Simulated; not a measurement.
**LiPb: how the settings move a relaxation**

Aim: see which settings change the result for LiPb, by how much, and at what cost.

Computed with an electronic-structure code (reference: DFT, LDA, PAW with the program's default frozen-core files, scalar-relativistic; relaxation of cell and atoms, unless a step's input says otherwise).

## (1) Starting point

It takes space group Pm-3m (No. 221, cubic). The conventional cell has a = 3.522 Å, b = 3.522 Å, c = 3.522 Å, α = 90.00°, β = 90.00°, γ = 90.00°. Around Li (site symmetry m-3m) lie 8 Pb at 3.05 Å. Around Pb (site symmetry m-3m) lie 8 Li at 3.05 Å.

Structure file:

```
Li Pb
1.0
     3.52200    0.00000    0.00000
     0.00000    3.52200    0.00000
     0.00000    0.00000    3.52200
Li Pb
1 1
Direct
  0.50000 0.50000 0.50000
  0.00000 0.00000 0.00000
```

## (2) Reference

Input file input.yaml:

```yaml
crystal:
  lattice:
    - [3.522, 0.0, 0.0]
    - [0.0, 3.522, 0.0]
    - [0.0, 0.0, 3.522]
  atoms:
    - { symbol: Li, position: [0.5, 0.5, 0.5] }
    - { symbol: Pb, position: [0.0, 0.0, 0.0] }
kpoints:
  mp_grid: { grid: [10, 10, 10] }
scf:
  occupations: { method: fermi_dirac, width: 0.1 }
hamiltonian:
  xc: lda
  pseudopotentials: { kind: paw }
relax:
  f_tol: 0.002
  max_steps: 80
  cell: {}
output:
  forces: true
  stress: true
```

The run is started by

```
dft run input.yaml --threads 1 --pin off --max-ram 3072MiB --backend cpu --events-out ev --progress --plain --runs-dir out
```

Excerpt of the output:

```text
[...]
Basis set: ecut = 420 eV, 847 PW (Γ)
[...]
k-points: 56 of 1000
[...]
SCF iter   1: F=—  HF=-11804.663004 eV  |F-HF|=—  |Δ(HF+E_count)|=         —  Δρ=5.34e-3  dr2=6.12e-3  ethr=1.77e-3  ⟨swp⟩=5.7  Hψ=4068  notcnv=0
preconditioner: auto → none  [metal: Δε(μ)=0.087 eV  Ē_g=17.782 eV  σ=0.100 eV  W_gap=0.21  n_scr=6 (ndim 8)  ℏωp=21.8 eV  f_vac=0.000  D(μ)=0.56/eV (n_scr^D=0)  sad-step TF]
SCF iter   2: F=—  HF=-11804.658291 eV  |F-HF|=—  |Δ(HF+E_count)|=   4.71e-3  Δρ=2.57e-3  dr2=1.60e-3  ethr=3.60e-5  ⟨swp⟩=2.6  Hψ=1580  notcnv=0
[...]
relax step   1: F+E_penalty+E_count = -11804.65702030 eV  Δ(F+E_penalty+E_count) = +0.000e0 eV  max|allowed force component| = 9.894e-30 eV/Å  Δτ_max = 0.0000 Å  P = -1.966 GPa  Ω = 43.689 Å³  (6 SCF iters, dr2 threshold 1.00e-7 eV, accepted)
[...]
Basis set: ecut = 420 eV, 799 PW (Γ)
[...]
relax step   2: F+E_penalty+E_count = -11804.67093797 eV  Δ(F+E_penalty+E_count) = -1.392e-2 eV  max|allowed force component| = 9.203e-31 eV/Å  Δτ_max = 0.0000 Å  P = +0.711 GPa  Ω = 40.648 Å³  energy of the carried Pulay correction = +2.872e-4 eV  (5 SCF iter
[...]
relax step   3: F+E_penalty+E_count = -11804.67236557 eV  Δ(F+E_penalty+E_count) = -1.428e-3 eV  max|allowed force component| = 1.118e-30 eV/Å  Δτ_max = 0.0000 Å  P = -0.069 GPa  Ω = 41.414 Å³  energy of the carried Pulay correction = +2.116e-4 eV  (4 SCF iter
[...]
relax step   4: F+E_penalty+E_count = -11804.67238751 eV  Δ(F+E_penalty+E_count) = -2.194e-5 eV  max|allowed force component| = 1.052e-30 eV/Å  Δτ_max = 0.0000 Å  P = -0.002 GPa  Ω = 41.345 Å³  energy of the carried Pulay correction = +2.183e-4 eV  (3 SCF iter
[...]
SCF iter   4: F=—  HF=-11804.672185 eV  |F-HF|=—  |Δ(HF+E_count)|=  3.97e-10  Δρ=6.42e-7  dr2=4.22e-11  ethr=1.68e-11  ⟨swp⟩=2.0  Hψ=1089  notcnv=0
SCF iter   5: F=-11804.672185 eV  HF=-11804.672185 eV  |F-HF|=3.64e-12  |Δ(HF+E_count)|=  1.82e-12  Δρ=4.09e-8  dr2=3.10e-13  ethr=1.00e-12  ⟨swp⟩=5.7  Hψ=2604  notcnv=0
[...]
relax step   5: F+E_penalty+E_count = -11804.67218508 eV  Δ(F+E_penalty+E_count) = +2.024e-4 eV  max|allowed force component| = 4.930e-31 eV/Å  Δτ_max = 0.0000 Å  P = -0.005 GPa  Ω = 41.345 Å³  stress off target by 4.94e-3 GPa  SCF on the basis re-selected at 
[...]
SCF converged after 5 iterations
Free energy (F): -11804.672185 eV
[...]
E sigma→0 (E₀):  -11804.663417 eV
[...]
Fermi energy:    8.753693 eV
[...]
  P = ⅓ Tr σ = -0.0049 GPa (-0.049 kbar)
--- Relaxed structure (4 steps of the walk, 4 accepted, 1 SCFs on fresh bases) ---
[...]
```

Wall time 4.7 s (1 thread of Intel Xeon Platinum 8488C (Sapphire Rapids), shared host); peak memory 0.4 GiB.

## (3) Changed: chi_scale 0.3, f_tol 0.1, max_displacement 0.1

input.yaml, as its differences from that of step 2:

```diff
@@ -12,2 +12,3 @@
   occupations: { method: fermi_dirac, width: 0.1 }
+  initial_density: { chi_scale: 0.3 }
 hamiltonian:
@@ -16,5 +17,6 @@
 relax:
-  f_tol: 0.002
+  f_tol: 0.1
   max_steps: 80
   cell: {}
+  max_displacement: 0.1
 output:
@@ -22 +24,5 @@
   stress: true
+  write_density: true
+  write_potential: true
+  elf: true
+  volumetric_format: npy
```

The run is started by

```
dft run input.yaml --threads 1 --pin off --max-ram 3072MiB --backend cpu --events-out ev --progress --plain --runs-dir out
```

Standard output:

```text
Engine: dft
Pseudopotentials: kind: paw
Pseudopotential: Li, paw, valence charge 3, recommended cutoff 420 eV (normal), Li.paw
Pseudopotential: Pb, paw, valence charge 14, recommended cutoff 420 eV (normal), Pb.paw
Functional definition: SPW92
  exchange = slater_x
  correlation = pw_c
Crystal: 2 atoms, lattice volume = 43.689 Å³
Basis set: ecut = 420 eV, 847 PW (Γ)
Bands: 13, of which v1, the nominal top of the filled ones, is band 9 counted from 1 (8 counted from 0)
Symmetry: 48 space group operations
Space group: Pm-3m (ITA 221), of the structure as read, at distance tolerance 3.5e-5 Å
k-points: 56 of 1000
Non-local potential: Li, projectors of the file, l = 0: 3, l = 1: 2, l = 2: 1
Non-local potential: Pb, projectors of the file, l = 0: 2, l = 1: 2, l = 2: 2, l = 3: 2
PAW form: soft (Blöchl's): semilocal exchange-correlation on the pseudo side does not see the compensation charge
PAW frozen core: Pb, regenerated for the run's functional, and the local potential with it (the file was generated under x = pbe(κ = 0.804, μ = 0.2195149727645171), c = pbe(β = 0.06672455060314922))
PAW one-centre angular grid: Li, 110 points (default); XC on 64 Gauss nodes
PAW one-centre angular grid: Pb, 590 points (default); XC on 64 Gauss nodes
Initial density: superposition of atomic densities (chi_scale 0.3, normalization cell, long waves kept (reshape's long-wave potential 0.00 eV rms))
Initial wavefunctions: pseudopotential atomic-orbital guess
Functional: x = slater, c = lda
SCF iter   1: F=—  HF=-11805.390492 eV  |F-HF|=—  |Δ(HF+E_count)|=         —  Δρ=5.36e-2  dr2=1.64e0  ethr=3.10e-3  ⟨swp⟩=5.5  Hψ=4073  notcnv=0
preconditioner: auto → none  [metal: Δε(μ)=0.007 eV  Ē_g=16.502 eV  σ=0.100 eV  W_gap=0.02  n_scr=6 (ndim 8)  ℏωp=21.8 eV  f_vac=0.000  D(μ)=0.56/eV (n_scr^D=0)  sad-step TF]
SCF iter   2: F=—  HF=-11805.000573 eV  |F-HF|=—  |Δ(HF+E_count)|=   3.90e-1  Δρ=3.33e-2  dr2=7.22e-1  ethr=3.10e-3  ⟨swp⟩=2.0  Hψ=1406  notcnv=0  defer=5
SCF iter   3: F=—  HF=-11804.656337 eV  |F-HF|=—  |Δ(HF+E_count)|=   3.44e-1  Δρ=3.37e-3  dr2=3.61e-3  ethr=3.10e-3  ⟨swp⟩=3.3  Hψ=1302  notcnv=0  defer=5
SCF iter   4: F=—  HF=-11804.657360 eV  |F-HF|=—  |Δ(HF+E_count)|=   1.02e-3  Δρ=1.41e-3  dr2=9.06e-4  ethr=2.12e-5  ⟨swp⟩=2.7  Hψ=1680  notcnv=0  defer=3
SCF iter   5: F=—  HF=-11804.657020 eV  |F-HF|=—  |Δ(HF+E_count)|=   3.40e-4  Δρ=2.00e-4  dr2=2.00e-5  ethr=5.33e-6  ⟨swp⟩=2.0  Hψ=1068  notcnv=0  defer=3
SCF iter   6: F=—  HF=-11804.657020 eV  |F-HF|=—  |Δ(HF+E_count)|=   4.28e-7  Δρ=4.30e-5  dr2=5.26e-7  ethr=1.18e-7  ⟨swp⟩=2.1  Hψ=898  notcnv=0  defer=3
SCF iter   7: F=-11804.657020 eV  HF=-11804.657020 eV  |F-HF|=1.58e-9  |Δ(HF+E_count)|=   2.32e-8  Δρ=2.68e-6  dr2=2.22e-9  ethr=5.88e-10  ⟨swp⟩=8.0  Hψ=3805  notcnv=0
SCF 1 converged in 7 iterations: F = -11804.657020 eV  dr2 = 2.22e-9
relax step   1: F+E_penalty+E_count = -11804.65702030 eV  Δ(F+E_penalty+E_count) = +0.000e0 eV  max|allowed force component| = 1.652e-29 eV/Å  Δτ_max = 0.0000 Å  P = -1.967 GPa  Ω = 43.689 Å³  (7 SCF iters, dr2 threshold 1.00e-7 eV, accepted)
Crystal: 2 atoms, lattice volume = 40.648 Å³
Basis set: ecut = 420 eV, 799 PW (Γ)
Initial density: handed on by an earlier stage of this run
Initial wavefunctions: those handed on with the density
iter 1 solved again at ethr=2.30e-5 eV; its pass at ethr=3.10e-3 eV (dr2=3.92e-3 eV) is discarded
SCF iter   1: F=—  HF=-11804.672955 eV  |F-HF|=—  |Δ(HF+E_count)|=         —  Δρ=2.91e-3  dr2=4.06e-3  ethr=2.30e-5  ⟨swp⟩=1.1  Hψ=5643  notcnv=0
preconditioner: auto → none  [metal: Δε(μ)=0.065 eV  Ē_g=18.073 eV  σ=0.100 eV  W_gap=0.16  n_scr=6 (ndim 8)  ℏωp=22.6 eV  f_vac=0.000  D(μ)=0.51/eV (n_scr^D=0)]
SCF iter   2: F=—  HF=-11804.671093 eV  |F-HF|=—  |Δ(HF+E_count)|=   1.86e-3  Δρ=1.33e-3  dr2=4.58e-4  ethr=2.30e-5  ⟨swp⟩=2.0  Hψ=847  notcnv=0
SCF iter   3: F=—  HF=-11804.670937 eV  |F-HF|=—  |Δ(HF+E_count)|=   1.56e-4  Δρ=2.23e-4  dr2=1.12e-5  ethr=2.69e-6  ⟨swp⟩=2.8  Hψ=1219  notcnv=0
SCF iter   4: F=—  HF=-11804.670936 eV  |F-HF|=—  |Δ(HF+E_count)|=   1.31e-6  Δρ=7.13e-5  dr2=1.19e-6  ethr=6.56e-8  ⟨swp⟩=2.4  Hψ=991  notcnv=0
SCF iter   5: F=-11804.670936 eV  HF=-11804.670936 eV  |F-HF|=3.22e-9  |Δ(HF+E_count)|=   5.12e-7  Δρ=5.53e-6  dr2=6.25e-9  ethr=1.18e-9  ⟨swp⟩=7.9  Hψ=3698  notcnv=0
SCF 2 converged in 5 iterations: F = -11804.670936 eV  dr2 = 6.25e-9
relax step   2: F+E_penalty+E_count = -11804.67093649 eV  Δ(F+E_penalty+E_count) = -1.392e-2 eV  max|allowed force component| = 1.972e-31 eV/Å  Δτ_max = 0.0000 Å  P = +0.712 GPa  Ω = 40.648 Å³  energy of the carried Pulay correction = +2.872e-4 eV  (5 SCF iters, dr2 threshold 2.00e-7 eV, accepted)
Crystal: 2 atoms, lattice volume = 41.414 Å³
iter 1 solved again at ethr=1.13e-6 eV; its pass at ethr=3.10e-3 eV (dr2=1.92e-4 eV) is discarded
SCF iter   1: F=—  HF=-11804.672510 eV  |F-HF|=—  |Δ(HF+E_count)|=         —  Δρ=7.66e-4  dr2=2.91e-4  ethr=1.13e-6  ⟨swp⟩=3.1  Hψ=5860  notcnv=0
preconditioner: auto → none  [metal: Δε(μ)=0.065 eV  Ē_g=18.057 eV  σ=0.100 eV  W_gap=0.16  n_scr=6 (ndim 8)  ℏωp=22.3 eV  f_vac=0.000  D(μ)=0.52/eV (n_scr^D=0)]
SCF iter   2: F=—  HF=-11804.672377 eV  |F-HF|=—  |Δ(HF+E_count)|=   1.34e-4  Δρ=3.49e-4  dr2=3.25e-5  ethr=1.13e-6  ⟨swp⟩=2.1  Hψ=911  notcnv=0
SCF iter   3: F=—  HF=-11804.672365 eV  |F-HF|=—  |Δ(HF+E_count)|=   1.14e-5  Δρ=6.07e-5  dr2=9.33e-7  ethr=1.91e-7  ⟨swp⟩=2.8  Hψ=1217  notcnv=0
SCF iter   4: F=-11804.672365 eV  HF=-11804.672365 eV  |F-HF|=4.23e-8  |Δ(HF+E_count)|=   1.00e-7  Δρ=2.04e-5  dr2=9.73e-8  ethr=1.18e-9  ⟨swp⟩=8.3  Hψ=3986  notcnv=0
SCF 3 converged in 4 iterations: F = -11804.672365 eV  dr2 = 9.73e-8
  Residual-converged pass: ⟨swp⟩=1.0  Hψ=953  notcnv=0  max |occ|·‖R‖ = 7.0e-9 eV (tolerance 1.0e-8 eV)  dr2=9.73e-8  dr2_onsite=3.01e-8  max |Δocc| = 1.8e-10
relax step   3: F+E_penalty+E_count = -11804.67236549 eV  Δ(F+E_penalty+E_count) = -1.429e-3 eV  max|allowed force component| = 1.874e-30 eV/Å  Δτ_max = 0.0000 Å  P = -0.069 GPa  Ω = 41.414 Å³  energy of the carried Pulay correction = +2.116e-4 eV  (4 SCF iters, dr2 threshold 2.00e-7 eV, accepted)
Crystal: 2 atoms, lattice volume = 41.345 Å³
iter 1 solved again at ethr=1.10e-8 eV; its pass at ethr=3.10e-3 eV (dr2=1.87e-6 eV) is discarded
SCF iter   1: F=—  HF=-11804.672389 eV  |F-HF|=—  |Δ(HF+E_count)|=         —  Δρ=6.21e-5  dr2=2.48e-6  ethr=1.10e-8  ⟨swp⟩=3.0  Hψ=5422  notcnv=0
preconditioner: auto → none  [metal: Δε(μ)=0.063 eV  Ē_g=18.048 eV  σ=0.100 eV  W_gap=0.15  n_scr=6 (ndim 8)  ℏωp=22.4 eV  f_vac=0.000  D(μ)=0.51/eV (n_scr^D=0)]
SCF iter   2: F=—  HF=-11804.672388 eV  |F-HF|=—  |Δ(HF+E_count)|=   1.21e-6  Δρ=2.75e-5  dr2=2.50e-7  ethr=1.10e-8  ⟨swp⟩=2.1  Hψ=927  notcnv=0
SCF iter   3: F=-11804.672387 eV  HF=-11804.672387 eV  |F-HF|=3.54e-9  |Δ(HF+E_count)|=   1.25e-7  Δρ=3.48e-6  dr2=5.21e-9  ethr=6.98e-11  ⟨swp⟩=5.8  Hψ=4105  notcnv=0
SCF 4 converged in 3 iterations: F = -11804.672387 eV  dr2 = 5.21e-9
relax step   4: F+E_penalty+E_count = -11804.67238749 eV  Δ(F+E_penalty+E_count) = -2.200e-5 eV  max|allowed force component| = 3.944e-31 eV/Å  Δτ_max = 0.0000 Å  P = -0.002 GPa  Ω = 41.345 Å³  energy of the carried Pulay correction = +2.182e-4 eV  (3 SCF iters, dr2 threshold 1.19e-8 eV, accepted)
Initial wavefunctions: pseudopotential atomic-orbital guess (no wavefunctions were taken with the density)
iter 1 solved again at ethr=3.55e-9 eV; its pass at ethr=3.10e-3 eV (dr2=6.03e-7 eV) is discarded
SCF iter   1: F=—  HF=-11804.672185 eV  |F-HF|=—  |Δ(HF+E_count)|=         —  Δρ=6.06e-5  dr2=2.73e-7  ethr=3.55e-9  ⟨swp⟩=4.1  Hψ=6463  notcnv=0
preconditioner: auto → none  [metal: Δε(μ)=0.063 eV  Ē_g=18.049 eV  σ=0.100 eV  W_gap=0.16  n_scr=6 (ndim 8)  ℏωp=22.4 eV  f_vac=0.000  D(μ)=0.51/eV (n_scr^D=0)]
SCF iter   2: F=—  HF=-11804.672185 eV  |F-HF|=—  |Δ(HF+E_count)|=   4.72e-8  Δρ=2.81e-5  dr2=5.21e-8  ethr=1.61e-9  ⟨swp⟩=2.0  Hψ=1067  notcnv=0
SCF iter   3: F=—  HF=-11804.672185 eV  |F-HF|=—  |Δ(HF+E_count)|=   1.26e-9  Δρ=4.54e-6  dr2=2.34e-9  ethr=3.07e-10  ⟨swp⟩=1.6  Hψ=831  notcnv=0
SCF iter   4: F=—  HF=-11804.672185 eV  |F-HF|=—  |Δ(HF+E_count)|=  3.55e-10  Δρ=6.01e-7  dr2=3.76e-11  ethr=1.38e-11  ⟨swp⟩=2.0  Hψ=1108  notcnv=0
SCF iter   5: F=-11804.672185 eV  HF=-11804.672185 eV  |F-HF|=0.00e0  |Δ(HF+E_count)|=  7.28e-12  Δρ=4.03e-8  dr2=2.85e-13  ethr=1.00e-12  ⟨swp⟩=6.4  Hψ=3214  notcnv=0
SCF 5 converged in 5 iterations: F = -11804.672185 eV  dr2 = 2.85e-13
relax step   5: F+E_penalty+E_count = -11804.67218506 eV  Δ(F+E_penalty+E_count) = +2.024e-4 eV  max|allowed force component| = 6.985e-31 eV/Å  Δτ_max = 0.0000 Å  P = -0.005 GPa  Ω = 41.345 Å³  stress off target by 5.10e-3 GPa  SCF on the basis re-selected at this cell (its energy is not comparable with the rows above)  (5 SCF iters)
basis re-selected at this cell: Δ(F+E_penalty+E_count) = +2.024e-4 eV, ΔP = -0.003 GPa vs the last step (what re-selecting the basis moved, of the pressure what is left beyond the Pulay correction that the steps carried, after the strain that the cell walked since its last selection, with what the two solves' SCF thresholds leave and, on support functions, any second-order correction that the steps lacked; it is no measure of the basis error at this ecutwfc). This SCF's stress stands 5.10e-3 GPa from its target on what of the cell is left free (relax.cell.stress_tol is 5.00e-2 GPa) and its largest allowed force component is 6.98e-31 eV/Å (relax.f_tol is 1.00e-1 eV/Å): within both
SCF converged after 5 iterations
Free energy (F): -11804.672185 eV
Harris-Foulkes:  -11804.672185 eV  (|F-HF|=0.00e0)
Internal energy: -11804.654649 eV  (E = F + TS)
E sigma→0 (E₀):  -11804.663417 eV
Entropy (-TS):   -0.017536 eV (-8.768 meV/atom)
Fermi energy:    8.753640 eV
--- Per-component energies (eV) ---
  E_band       = -132.130418
  E_kinetic    = 314.017598
  E_local      = -1202.025913  (includes V_loc(G=0)·N_el)
  E_nonlocal   = 320.460625
  E_hartree    = 467.177892
  E_xc         = -230.292474
  E_vxc        = -148.161096  (∫ρ·V_xc dr)
  E_paw        = -10122.577189  (= ΣΔE_a)
  E_vpaw       = -350.777477  (= ΣTr[D̂ρ^β])
  E_aug_tail   = 0.000052  (compensation charges beyond the density's cutoff)
  E_ewald      = -1351.337525
  E_core_change = -0.077714  (= ΣΔE_core)
  E_smearing   = -0.017536  (= −TS)
  E_closure    = -0.000000  (closes the sum)
  Σ components = -11804.672185   (vs F -11804.672185, Δ=0.00e0)
--- Forces (eV/Å), atoms counted from 1 ---
  atom   1  Li    -0.00000000    -0.00000000    -0.00000000
  atom   2  Pb     0.00000000     0.00000000     0.00000000
  max |Σ_I F_I| component: 1.23e-30 eV/Å
--- Stress (GPa, compression-positive) ---
       -0.005102       0.000000      -0.000000
        0.000000      -0.005102      -0.000000
       -0.000000      -0.000000      -0.005102
  P = ⅓ Tr σ = -0.0051 GPa (-0.051 kbar)
--- Band table (eV; the first three rows and the last of 56) ---
  k-point 0: bands = ["-36.8889", "-8.1249", "-8.1249", "-7.8162", "-7.8162", "-7.8162", "-2.1291", "11.0772", "11.0772", "11.0772", "14.8571", "15.5214", "15.5214"]
  k-point 1: bands = ["-36.8887", "-8.1231", "-8.0993", "-7.8256", "-7.8256", "-7.8154", "-2.0235", "9.9915", "11.2252", "11.2252", "14.9941", "15.6045", "16.6498"]
  k-point 2: bands = ["-36.8883", "-8.1183", "-8.0330", "-7.8501", "-7.8501", "-7.8132", "-1.7142", "8.1381", "11.6577", "11.6577", "15.0338", "15.8533", "18.8729"]
  k-point 55: bands = ["-36.8836", "-8.0302", "-8.0302", "-8.0302", "-7.6632", "-7.6632", "3.1457", "8.0939", "8.0939", "8.0939", "11.3185", "11.3185", "11.3185"]
--- Relaxed structure (4 steps of the walk, 4 accepted, 1 SCFs on fresh bases) ---
  F+E_penalty+E_count = -11804.67218506 eV   max|allowed force component| = 6.985e-31 eV/Å   (the final SCF, on the basis selected at the relaxed cell)
  cell:  # Å, volume = 41.3452 Å³
    - [3.4578680917621836, 2.5679065925163142e-33, 3.8518598887744713e-34]
    - [1.79753461476142e-33, 3.4578680917621836, -1.2839532962581572e-34]
    - [0.0, -1.2839532962581572e-34, 3.4578680917621836]
  atoms:
    - { symbol: Li, position: [0.5, 0.5, 0.5] }
    - { symbol: Pb, position: [1.2018992365080118e-46, 1.4582093086405062e-34, -6.216720188834545e-48] }
```

Wall time 5.5 s (1 thread of Intel Xeon Platinum 8488C (Sapphire Rapids), shared host); peak memory 0.39 GiB.

The changed start, convergence setting and walk settings doesn't alter the result here (within 0.5 meV/atom).

(Continued in part 2 of 2.)
